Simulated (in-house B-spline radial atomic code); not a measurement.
# Ra²⁴⁺: binding energies from hole states

Wanted: ΔSCF binding energies of Ra²⁴⁺.

Program: in-house B-spline radial atomic code version 1. Level of theory: Dirac-Hartree-Fock, average of configuration, Fermi nucleus, basis-set limit. These are calculated values, not measurements, unless marked.

**1. Starting point**

| Quantity | Value |
| --- | --- |
| element | radium (Z = 88) |
| charge | +24 |
| electrons | 64 |
| configuration | [Kr] 4d10 4f14 5s2 5p2 |
| Hamiltonian | Dirac-Coulomb |
| nucleus | Fermi, rms radius 5.721 fm |

Outer shells as boxes (Hund's rule):

[Kr] 4d10 4f14 5s2 5p2
```
[Kr] core
4d [↑↓][↑↓][↑↓][↑↓][↑↓]
4f [↑↓][↑↓][↑↓][↑↓][↑↓][↑↓][↑↓]
5s [↑↓]
5p [↑ ][↑ ][  ]
```

The boxes draw the filling by Hund's rule, which heavy ions in jj coupling don't follow; these runs average over all states of the configuration.

The run's settings:

```ini
Z = 88
electrons = 64.0
configuration = [Kr] 4d10 4f14 5s2 5p2
hamiltonian = dirac
method = hf
spin_polarised = False
nucleus = fermi
rms_radius = 5.7211
mass_number = 226
atomic_mass = 226.025408186
speed_of_light = 137.035999084
```

From the earlier run of the reference: total energy -24797.998281 hartree. Levels, eight at most:

| orbital | occupation | energy (eV) | <r> (bohr) |
| --- | --- | --- | --- |
| 4p3/2 | 4 | -1478.49 | 0.3742 |
| 4d3/2 | 4 | -1234.17 | 0.3720 |
| 4d5/2 | 6 | -1199.12 | 0.3821 |
| 4f5/2 | 6 | -879.57 | 0.3715 |
| 4f7/2 | 8 | -870.82 | 0.3764 |
| 5s1/2 | 2 | -780.68 | 0.6822 |
| 5p1/2 | 0.666667 | -722.44 | 0.7010 |
| 5p3/2 | 1.33333 | -671.13 | 0.7534 |

**2. The 1s hole**

The settings differ from step 1 so:

```diff
@@ -1,4 +1,4 @@
 Z = 88
-electrons = 64.0
-configuration = [Kr] 4d10 4f14 5s2 5p2
+electrons = 63.0
+configuration = 1s1 2s2 2p6 3s2 3p6 3d10 4s2 4p6 4d10 4f14 5s2 5p2
 hamiltonian = dirac
```

From the run's result record (rounded, not every field):

```text
{
  "status": "converged",
  "scf [iteration, energy, orbital gradient]": [
    [1, -20718.2112046, 6.07],
    [2, -20885.7864914, 2.91],
    [3, -20928.4883512, 0.867],
    [4, -20932.5086579, 0.244],
    [5, -20932.7752969, 0.108],
    [6, -20932.8503504, 0.00395],
    [7, -20932.850414, 0.000285],
    [8, -20932.8504141, 1.93e-05],
    [9, -20932.8504141, 5.8e-07]
  ],
  "energy [hartree]": {"total": -20932.8504141, "kinetic": 24656.9022195, "nuclear": -52692.0546101, "coulomb": 7441.60742929, "exact_exchange": -339.30545278},
  "breit [hartree]": {"gaunt": 18.82857, "retardation": -2.511501, "frequency_dependence": -0.4415005},
  "qed [hartree]": {"self_energy": 17.52929, "uehling": -3.952137, "wichmann_kroll": 0.1994533},
  "recoil [hartree]": 0.03164112,
  "total_with_corrections [hartree]": -20903.1665986,
  "orbitals [hartree, bohr; first row names the columns]": [
    ["name", "occ", "eps", "<r>"],
    ["1s1/2", 1.0, -3927.8454, 0.014537],
    ["2s1/2", 2.0, -751.30445, 0.059865],
    ["2p1/2", 2.0, -728.40419, 0.048576],
    ["2p3/2", 4.0, -610.51675, 0.058241],
    ["3s1/2", 2.0, -207.56495, 0.15516],
    ["3p1/2", 2.0, -196.02101, 0.14571],
    ["3p3/2", 4.0, -168.75211, 0.16302],
    ["3d3/2", 4.0, -148.90086, 0.1409],
    ["3d5/2", 6.0, -143.22291, 0.14614],
    ["4s1/2", 2.0, -69.686748, 0.3372],
    ["4p1/2", 2.0, -64.264727, 0.33558],
    ["4p3/2", 4.0, -57.102779, 0.36815],
    ["4d3/2", 4.0, -47.987532, 0.36483],
    ["4d5/2", 6.0, -46.614104, 0.37499],
    ["4f5/2", 6.0, -34.597797, 0.36282],
    ["4f7/2", 8.0, -34.249963, 0.36774],
    ["5s1/2", 2.0, -30.375504, 0.66914],
    ["5p1/2", 0.66667, -28.250291, 0.68485],
    ["5p3/2", 1.3333, -26.23323, 0.73641]
  ],
  "sum_r [bohr^k]": {"-1": 598.8358, "1": 17.58161, "2": 7.536337},
  "energy_minus_base [hartree]": 3865.14787,
  "energy_minus_base_with_corrections [hartree]": 3841.99532
}
```

Run time: 1.1 s. Hardware: 1 thread, shared host.

energy_minus_base is the energy less that of the reference run.

**3. The 2s hole**

The settings differ from step 2 so:

```diff
@@ -2,3 +2,3 @@
 electrons = 63.0
-configuration = 1s1 2s2 2p6 3s2 3p6 3d10 4s2 4p6 4d10 4f14 5s2 5p2
+configuration = 1s2 2s1 2p6 3s2 3p6 3d10 4s2 4p6 4d10 4f14 5s2 5p2
 hamiltonian = dirac
```

Main fields:

```text
{
  "status": "converged",
  "scf [iteration, energy, orbital gradient]": [
    [1, -23852.4092654, 6.06],
    [2, -24018.7047954, 2.88],
    [3, -24060.5269997, 0.866],
    [4, -24064.4779542, 0.245],
    [5, -24064.7429027, 0.107],
    [6, -24064.8165497, 0.00437],
    [7, -24064.8166025, 0.000294],
    [8, -24064.8166027, 2.34e-05],
    [9, -24064.8166027, 5.8e-07]
  ],
  "energy [hartree]": {"total": -24064.8166027, "kinetic": 28629.9374361, "nuclear": -59900.2037731, "coulomb": 7587.60173371, "exact_exchange": -382.151999341},
  "breit [hartree]": {"gaunt": 33.54667, "retardation": -3.567042, "frequency_dependence": -0.8304785},
  "qed [hartree]": {"self_energy": 26.36277, "uehling": -6.151731, "wichmann_kroll": 0.3114408},
  "recoil [hartree]": 0.03359657,
  "total_with_corrections [hartree]": -24015.1113763,
  "orbitals [hartree, bohr; first row names the columns]": [
    ["name", "occ", "eps", "<r>"],
    ["1s1/2", 2.0, -3884.628, 0.014565],
    ["2s1/2", 1.0, -746.49448, 0.060383],
    ["2p1/2", 2.0, -718.80307, 0.049047],
    ["2p3/2", 4.0, -604.4298, 0.058642],
    ["3s1/2", 2.0, -206.32347, 0.15572],
    ["3p1/2", 2.0, -194.51727, 0.14657],
    ["3p3/2", 4.0, -167.84809, 0.1637],
    ["3d3/2", 4.0, -148.67925, 0.14125],
    ["3d5/2", 6.0, -143.07859, 0.14642],
    ["4s1/2", 2.0, -69.383029, 0.33835],
    ["4p1/2", 2.0, -63.900277, 0.33714],
    ["4p3/2", 4.0, -56.885471, 0.36935],
    ["4d3/2", 4.0, -47.937762, 0.36534],
    ["4d5/2", 6.0, -46.583507, 0.37537],
    ["4f5/2", 6.0, -34.659021, 0.36233],
    ["4f7/2", 8.0, -34.309565, 0.36724],
    ["5s1/2", 2.0, -30.288952, 0.67099],
    ["5p1/2", 0.66667, -28.14878, 0.68735],
    ["5p3/2", 1.3333, -26.170249, 0.73824]
  ],
  "sum_r [bohr^k]": {"-1": 680.7807, "1": 17.56352, "2": 7.553417},
  "energy_minus_base [hartree]": 733.181678,
  "energy_minus_base_with_corrections [hartree]": 730.050539
}
```

Wall time 1 s (1 thread, shared host).

**4. The 2p1/2 hole**

In configurations, a minus sign after the shell means j = l − 1/2 and a plus sign j = l + 1/2; the count of electrons follows.

The settings differ from step 3 so:

```diff
@@ -2,3 +2,3 @@
 electrons = 63.0
-configuration = 1s2 2s1 2p6 3s2 3p6 3d10 4s2 4p6 4d10 4f14 5s2 5p2
+configuration = 1s2 2s2 2p-1 2p+4 3s2 3p6 3d10 4s2 4p6 4d10 4f14 5s2 5p2
 hamiltonian = dirac
```

Main fields:

```text
{
  "status": "converged",
  "scf [iteration, energy, orbital gradient]": [
    [1, -23879.6740934, 6.06],
    [2, -24046.1622842, 2.88],
    [3, -24088.1973691, 0.866],
    [4, -24092.1652264, 0.245],
    [5, -24092.4305319, 0.107],
    [6, -24092.5045295, 0.00405],
    [7, -24092.5045849, 0.000295],
    [8, -24092.504585, 2.31e-05],
    [9, -24092.504585, 7.1e-07]
  ],
  "energy [hartree]": {"total": -24092.5045851, "kinetic": 28674.2330915, "nuclear": -59948.4417363, "coulomb": 7564.77426053, "exact_exchange": -383.070200792},
  "breit [hartree]": {"gaunt": 32.16842, "retardation": -3.406121, "frequency_dependence": -0.8098573},
  "qed [hartree]": {"self_energy": 27.91819, "uehling": -6.505382, "wichmann_kroll": 0.327897},
  "recoil [hartree]": 0.03645965,
  "total_with_corrections [hartree]": -24042.7749759,
  "orbitals [hartree, bohr; first row names the columns]": [
    ["name", "occ", "eps", "<r>"],
    ["1s1/2", 2.0, -3889.1583, 0.014554],
    ["2s1/2", 2.0, -746.29576, 0.060172],
    ["2p1/2", 1.0, -722.20741, 0.049197],
    ["2p3/2", 4.0, -606.65469, 0.058543],
    ["3s1/2", 2.0, -206.73383, 0.15562],
    ["3p1/2", 2.0, -194.4447, 0.14642],
    ["3p3/2", 4.0, -168.1046, 0.16351],
    ["3d3/2", 4.0, -148.61655, 0.14126],
    ["3d5/2", 6.0, -143.22709, 0.14625],
    ["4s1/2", 2.0, -69.477235, 0.33802],
    ["4p1/2", 2.0, -63.88953, 0.33713],
    ["4p3/2", 4.0, -56.945941, 0.36902],
    ["4d3/2", 4.0, -47.923671, 0.36539],
    ["4d5/2", 6.0, -46.616688, 0.3751],
    ["4f5/2", 6.0, -34.644263, 0.36245],
    ["4f7/2", 8.0, -34.296499, 0.36734],
    ["5s1/2", 2.0, -30.315278, 0.67044],
    ["5p1/2", 0.66667, -28.147772, 0.68736],
    ["5p3/2", 1.3333, -26.187462, 0.73774]
  ],
  "sum_r [bohr^k]": {"-1": 681.3351, "1": 17.56825, "2": 7.549678},
  "energy_minus_base [hartree]": 705.493696,
  "energy_minus_base_with_corrections [hartree]": 702.386939
}
```

It took 1 s on 1 thread, shared host.

**5. The 2p3/2 hole**

The settings differ from step 4 so:

```diff
@@ -2,3 +2,3 @@
 electrons = 63.0
-configuration = 1s2 2s2 2p-1 2p+4 3s2 3p6 3d10 4s2 4p6 4d10 4f14 5s2 5p2
+configuration = 1s2 2s2 2p-2 2p+3 3s2 3p6 3d10 4s2 4p6 4d10 4f14 5s2 5p2
 hamiltonian = dirac
```

Main fields:

```text
{
  "status": "converged",
  "scf [iteration, energy, orbital gradient]": [
    [1, -23993.123187, 6.06],
    [2, -24159.4022004, 2.88],
    [3, -24201.2506028, 0.866],
    [4, -24205.2033464, 0.245],
    [5, -24205.4682288, 0.107],
    [6, -24205.5419174, 0.0039],
    [7, -24205.5419711, 0.000294],
    [8, -24205.5419712, 2.37e-05],
    [9, -24205.5419712, 5.62e-07]
  ],
  "energy [hartree]": {"total": -24205.5419712, "kinetic": 29093.2102728, "nuclear": -60499.5746804, "coulomb": 7586.65931115, "exact_exchange": -385.836874707},
  "breit [hartree]": {"gaunt": 33.35063, "retardation": -3.404221, "frequency_dependence": -0.6390465},
  "qed [hartree]": {"self_energy": 27.88076, "uehling": -6.556353, "wichmann_kroll": 0.3309174},
  "recoil [hartree]": 0.0357595,
  "total_with_corrections [hartree]": -24154.54352,
  "orbitals [hartree, bohr; first row names the columns]": [
    ["name", "occ", "eps", "<r>"],
    ["1s1/2", 2.0, -3884.5525, 0.014559],
    ["2s1/2", 2.0, -745.14138, 0.060223],
    ["2p1/2", 2.0, -719.86672, 0.049045],
    ["2p3/2", 3.0, -605.69599, 0.058859],
    ["3s1/2", 2.0, -206.55638, 0.15573],
    ["3p1/2", 2.0, -194.59028, 0.14653],
    ["3p3/2", 4.0, -167.78007, 0.16355],
    ["3d3/2", 4.0, -148.75366, 0.14118],
    ["3d5/2", 6.0, -142.99808, 0.14648],
    ["4s1/2", 2.0, -69.434356, 0.3382],
    ["4p1/2", 2.0, -63.917211, 0.33707],
    ["4p3/2", 4.0, -56.871511, 0.3694],
    ["4d3/2", 4.0, -47.95557, 0.36522],
    ["4d5/2", 6.0, -46.568305, 0.37547],
    ["4f5/2", 6.0, -34.658176, 0.36233],
    ["4f7/2", 8.0, -34.307487, 0.36727],
    ["5s1/2", 2.0, -30.303178, 0.6707],
    ["5p1/2", 0.66667, -28.153169, 0.68724],
    ["5p3/2", 1.3333, -26.16623, 0.73833]
  ],
  "sum_r [bohr^k]": {"-1": 687.5986, "1": 17.56446, "2": 7.552902},
  "energy_minus_base [hartree]": 592.45631,
  "energy_minus_base_with_corrections [hartree]": 590.618395
}
```

It took 1.2 s on 1 thread, shared host.

**6. The 3s hole**

The settings differ from step 5 so:

```diff
@@ -2,3 +2,3 @@
 electrons = 63.0
-configuration = 1s2 2s2 2p-2 2p+3 3s2 3p6 3d10 4s2 4p6 4d10 4f14 5s2 5p2
+configuration = 1s2 2s2 2p6 3s1 3p6 3d10 4s2 4p6 4d10 4f14 5s2 5p2
 hamiltonian = dirac
```

Main fields:

```text
{
  "status": "converged",
  "scf [iteration, energy, orbital gradient]": [
    [1, -24389.8119384, 6.05],
    [2, -24553.3740808, 3.18],
    [3, -24593.2898834, 0.859],
    [4, -24597.0968987, 0.245],
    [5, -24597.3571821, 0.13],
    [6, -24597.4280132, 0.00364],
    [7, -24597.4280678, 0.000286],
    [8, -24597.4280679, 2.8e-05],
    [9, -24597.4280679, 7.05e-07]
  ],
  "energy [hartree]": {"total": -24597.4280679, "kinetic": 29408.7917582, "nuclear": -61300.0009254, "coulomb": 7689.5142923, "exact_exchange": -395.733193055},
  "breit [hartree]": {"gaunt": 35.14019, "retardation": -3.71016, "frequency_dependence": -0.8086871},
  "qed [hartree]": {"self_energy": 27.638, "uehling": -6.453203, "wichmann_kroll": 0.3260634},
  "recoil [hartree]": 0.03461545,
  "total_with_corrections [hartree]": -24545.2612398,
  "orbitals [hartree, bohr; first row names the columns]": [
    ["name", "occ", "eps", "<r>"],
    ["1s1/2", 2.0, -3874.4743, 0.014564],
    ["2s1/2", 2.0, -739.83549, 0.060428],
    ["2p1/2", 2.0, -712.75314, 0.049234],
    ["2p3/2", 4.0, -599.35405, 0.058863],
    ["3s1/2", 1.0, -205.48181, 0.15688],
    ["3p1/2", 2.0, -192.57453, 0.1474],
    ["3p3/2", 4.0, -166.24719, 0.16465],
    ["3d3/2", 4.0, -147.10018, 0.14237],
    ["3d5/2", 6.0, -141.6583, 0.14751],
    ["4s1/2", 2.0, -69.114979, 0.33912],
    ["4p1/2", 2.0, -63.619985, 0.33847],
    ["4p3/2", 4.0, -56.650595, 0.3707],
    ["4d3/2", 4.0, -47.719605, 0.36702],
    ["4d5/2", 6.0, -46.390194, 0.37697],
    ["4f5/2", 6.0, -34.689429, 0.36278],
    ["4f7/2", 8.0, -34.34462, 0.36761],
    ["5s1/2", 2.0, -30.216827, 0.67247],
    ["5p1/2", 0.66667, -28.071113, 0.68926],
    ["5p3/2", 1.3333, -26.101256, 0.74019]
  ],
  "sum_r [bohr^k]": {"-1": 696.6925, "1": 17.52553, "2": 7.572693},
  "energy_minus_base [hartree]": 200.570213,
  "energy_minus_base_with_corrections [hartree]": 199.900675
}
```

It took 1.3 s on 1 thread, shared host.

**7. The 3p1/2 hole**

The settings differ from step 6 so:

```diff
@@ -2,3 +2,3 @@
 electrons = 63.0
-configuration = 1s2 2s2 2p6 3s1 3p6 3d10 4s2 4p6 4d10 4f14 5s2 5p2
+configuration = 1s2 2s2 2p6 3s2 3p-1 3p+4 3d10 4s2 4p6 4d10 4f14 5s2 5p2
 hamiltonian = dirac
```

Main fields:

```text
{
  "status": "converged",
  "scf [iteration, energy, orbital gradient]": [
    [1, -24401.8274449, 6.19],
    [2, -24565.6713607, 3.53],
    [3, -24605.742897, 0.898],
    [4, -24609.5672772, 0.245],
    [5, -24609.8283473, 0.134],
    [6, -24609.8995611, 0.00363],
    [7, -24609.8996156, 0.000287],
    [8, -24609.8996157, 2.38e-05],
    [9, -24609.8996157, 5.74e-07]
  ],
  "energy [hartree]": {"total": -24609.8996157, "kinetic": 29427.0114354, "nuclear": -61322.7038608, "coulomb": 7682.0736253, "exact_exchange": -396.280815574},
  "breit [hartree]": {"gaunt": 34.86624, "retardation": -3.680314, "frequency_dependence": -0.8124223},
  "qed [hartree]": {"self_energy": 27.99373, "uehling": -6.534361, "wichmann_kroll": 0.3297919},
  "recoil [hartree]": 0.0352708,
  "total_with_corrections [hartree]": -24557.7016814,
  "orbitals [hartree, bohr; first row names the columns]": [
    ["name", "occ", "eps", "<r>"],
    ["1s1/2", 2.0, -3875.3301, 0.014563],
    ["2s1/2", 2.0, -740.44521, 0.060369],
    ["2p1/2", 2.0, -712.87171, 0.049274],
    ["2p3/2", 4.0, -599.8004, 0.058849],
    ["3s1/2", 2.0, -204.99335, 0.15641],
    ["3p1/2", 1.0, -193.33168, 0.14777],
    ["3p3/2", 4.0, -166.69441, 0.16452],
    ["3d3/2", 4.0, -146.92588, 0.14229],
    ["3d5/2", 6.0, -141.88994, 0.14743],
    ["4s1/2", 2.0, -69.205499, 0.33917],
    ["4p1/2", 2.0, -63.547735, 0.33827],
    ["4p3/2", 4.0, -56.687416, 0.37053],
    ["4d3/2", 4.0, -47.724347, 0.36696],
    ["4d5/2", 6.0, -46.41125, 0.37679],
    ["4f5/2", 6.0, -34.662891, 0.36303],
    ["4f7/2", 8.0, -34.35973, 0.36733],
    ["5s1/2", 2.0, -30.23843, 0.6721],
    ["5p1/2", 0.66667, -28.05704, 0.68962],
    ["5p3/2", 1.3333, -26.110609, 0.73994]
  ],
  "sum_r [bohr^k]": {"-1": 696.952, "1": 17.52906, "2": 7.570895},
  "energy_minus_base [hartree]": 188.098665,
  "energy_minus_base_with_corrections [hartree]": 187.460234
}
```

Run time: 1.2 s. Hardware: 1 thread, shared host.

**8. Binding energies**

| hole | ΔSCF (eV) | with Breit, QED, recoil (eV) | −ε of the parent (eV) | −ε less ΔSCF (eV) |
| --- | --- | --- | --- | --- |
| 1s | 105176.0 | 104546.0 | 105263.2 | 87.19 |
| 2s | 19950.9 | 19865.7 | 19998.5 | 47.60 |
| 2p1/2 | 19197.5 | 19112.9 | 19250.4 | 52.96 |
| 2p3/2 | 16121.6 | 16071.5 | 16169.4 | 47.84 |
| 3s | 5457.79 | 5439.57 | 5480.24 | 22.44 |
| 3p1/2 | 5118.43 | 5101.05 | 5142.27 | 23.85 |

Koopmans' values overshoot, as they freeze the orbitals; relaxation lowers the cost by 87.2 eV for 1s and 23.85 eV for 3p1/2. The spin-orbit splitting of the 2p hole is 3041.38 eV with those corrections. Two partly filled shells share a symmetry and can mix in the average, which may lower the energy, in these hole states: 2p1/2; 2p3/2; 3p1/2. Values are for the free ion, measured from the vacuum level.
